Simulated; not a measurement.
# Rh in [Kr] 4d8 5s1: an all-electron calculation

Aim: the levels, the sizes of the orbitals and the parts of the energy of neutral rhodium.

Method: Dirac Kohn-Sham, exchange-only PBE, spin-unpolarised, spherical densities, point nucleus; open shells fill j = l - 1/2 first. Code: a radial shooting solver on a logarithmic mesh, Libxc functionals.

### 1 The system

```
element       : rhodium (Z = 45)
charge        : 0
electrons     : 45
configuration : [Kr] 4d8 5s1
```

### 2 The calculation

Settings of this run:

```text
Z 45
configuration [Kr] 4d8 5s1
relativity Dirac
functional pbe,
spin unpolarised
j_filling energy
nucleus point
c 137.035999084
```

What does the calculation give?

As calculated:

| quantity | value |
| --- | --- |
| total energy | -4782.72182 hartree |
| exchange-correlation share of it | 2.85 % |
| −T/E | 1.0430 |
| highest occupied level | 5s1/2, -3.757 eV |
| most extended occupied level | 5s1/2, <r> = 3.42 bohr |
| radius at density 0.001 e/bohr³ | 4.47 bohr |
| maxima of the radial density | 4 |
| ionisation energy, NIST | 7.459 (exp.) eV |

**Reading.** 5 principal shells are occupied and 4 maxima appear in the radial density; where shells overlap, one shows as a shoulder or not at all. −T/E is 1.043: with relativity the kinetic term as defined here no longer equals −E. Minus the highest eigenvalue, 3.757 eV, is 50 % of the tabulated ionisation energy (7.459 eV); the potential of a semilocal functional falls off too fast, so its top eigenvalue is too shallow. Spin polarisation and multiplet splitting are left out.

**Sources of the measured values.**

NIST reports: ionisation energy of Rh 7.4589 eV.

The run behind this needed 0.1 s on one thread (processor not recorded).
